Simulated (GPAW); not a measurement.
Runs of GPAW 26.7.0 on ScSi2. It takes space group P6/mmm (No. 191, hexagonal). The conventional cell has a = 3.660 Å, b = 3.660 Å, c = 3.870 Å, α = 90.00°, β = 90.00°, γ = 120.00°. Sc (site symmetry 6/mmm) has 12 Si at 2.87 Å as nearest neighbours. Si (site symmetry -6m2) has 3 Si at 2.11 Å as nearest neighbours. 

```tsv
task	level	potentials or basis	cell	k mesh	cutoff (eV)	smearing	fermi k mesh	optimizer	fmax	max steps	convergence	mesh quality	gap on the mesh (eV)	pressure (GPa)
Fermi surface	PBE	GPAW PAW data sets (gpaw-data 1.2.1), pw	as given	5 × 5 × 4	510	fermi-dirac 0.01 eV	8 × 8 × 6	-	-	-	-	coarse	none	25.4
single point	PBE	GPAW PAW data sets (gpaw-data 1.2.1), pw	as given	8 × 8 × 7	600	gaussian 0.02 eV	-	-	-	-	-	not flagged	none	25.6
relaxation of cell and atoms	PBEsol+D4	PAW data sets generated in the run's folder for this functional, pw	relaxed	8 × 8 × 7	600	gaussian 0.05 eV	-	BFGS	0.02 eV/Å	100	density=1e-05 forces=0.0001	not flagged	none	0.0
electron localisation function	vdW-DF2	GPAW PAW data sets (gpaw-data 1.2.1), pw	as given	5 × 5 × 4	510	gaussian 0.15 eV	-	-	-	-	-	coarse	none	-
single point	r2SCAN+D4	GPAW PAW data sets (gpaw-data 1.2.1), pw	as given	8 × 8 × 7	600	fermi-dirac 0.1 eV	-	-	-	-	-	not flagged	none	(a)
```

Alike in all rows: no spin polarisation.

Problem. Fill in the values left out.

Solution. (a) 23.6.

Caveats: some runs use coarse meshes; so large a pressure means that the cell lies far from this level's equilibrium, or that cutoff or potentials fall short (some runs); pairwise dispersion overbinds metals, which lowers pressure and volume (some runs); the cutoff is short for stress and forces, so pressures can be off by a GPa or more (some runs); the real-space grid changes only in steps as the cell moves (some runs); the PAW data sets were made with another functional, which shifts forces and pressure a little (some runs); the potentials were made for another functional, which shifts forces and pressure (some runs).

A k mesh can miss the band edges.

A gap of «none» marks a metal or a gap under the smearing width.

Not every run made on this cell is shown here.

Timing: 5 timed runs behind this took 11 s to 8.7 min of wall time each (median 26 s), on one thread of various Arm Neoverse and Intel Xeon processors. For example: PBE single point, 26 s; r2SCAN+D4 single point, 91 s; PBEsol+D4 cell relaxation, 8.7 min. The times give a sense of scale, and aren't a controlled comparison. The hosts were shared with other jobs, which can slow a run.
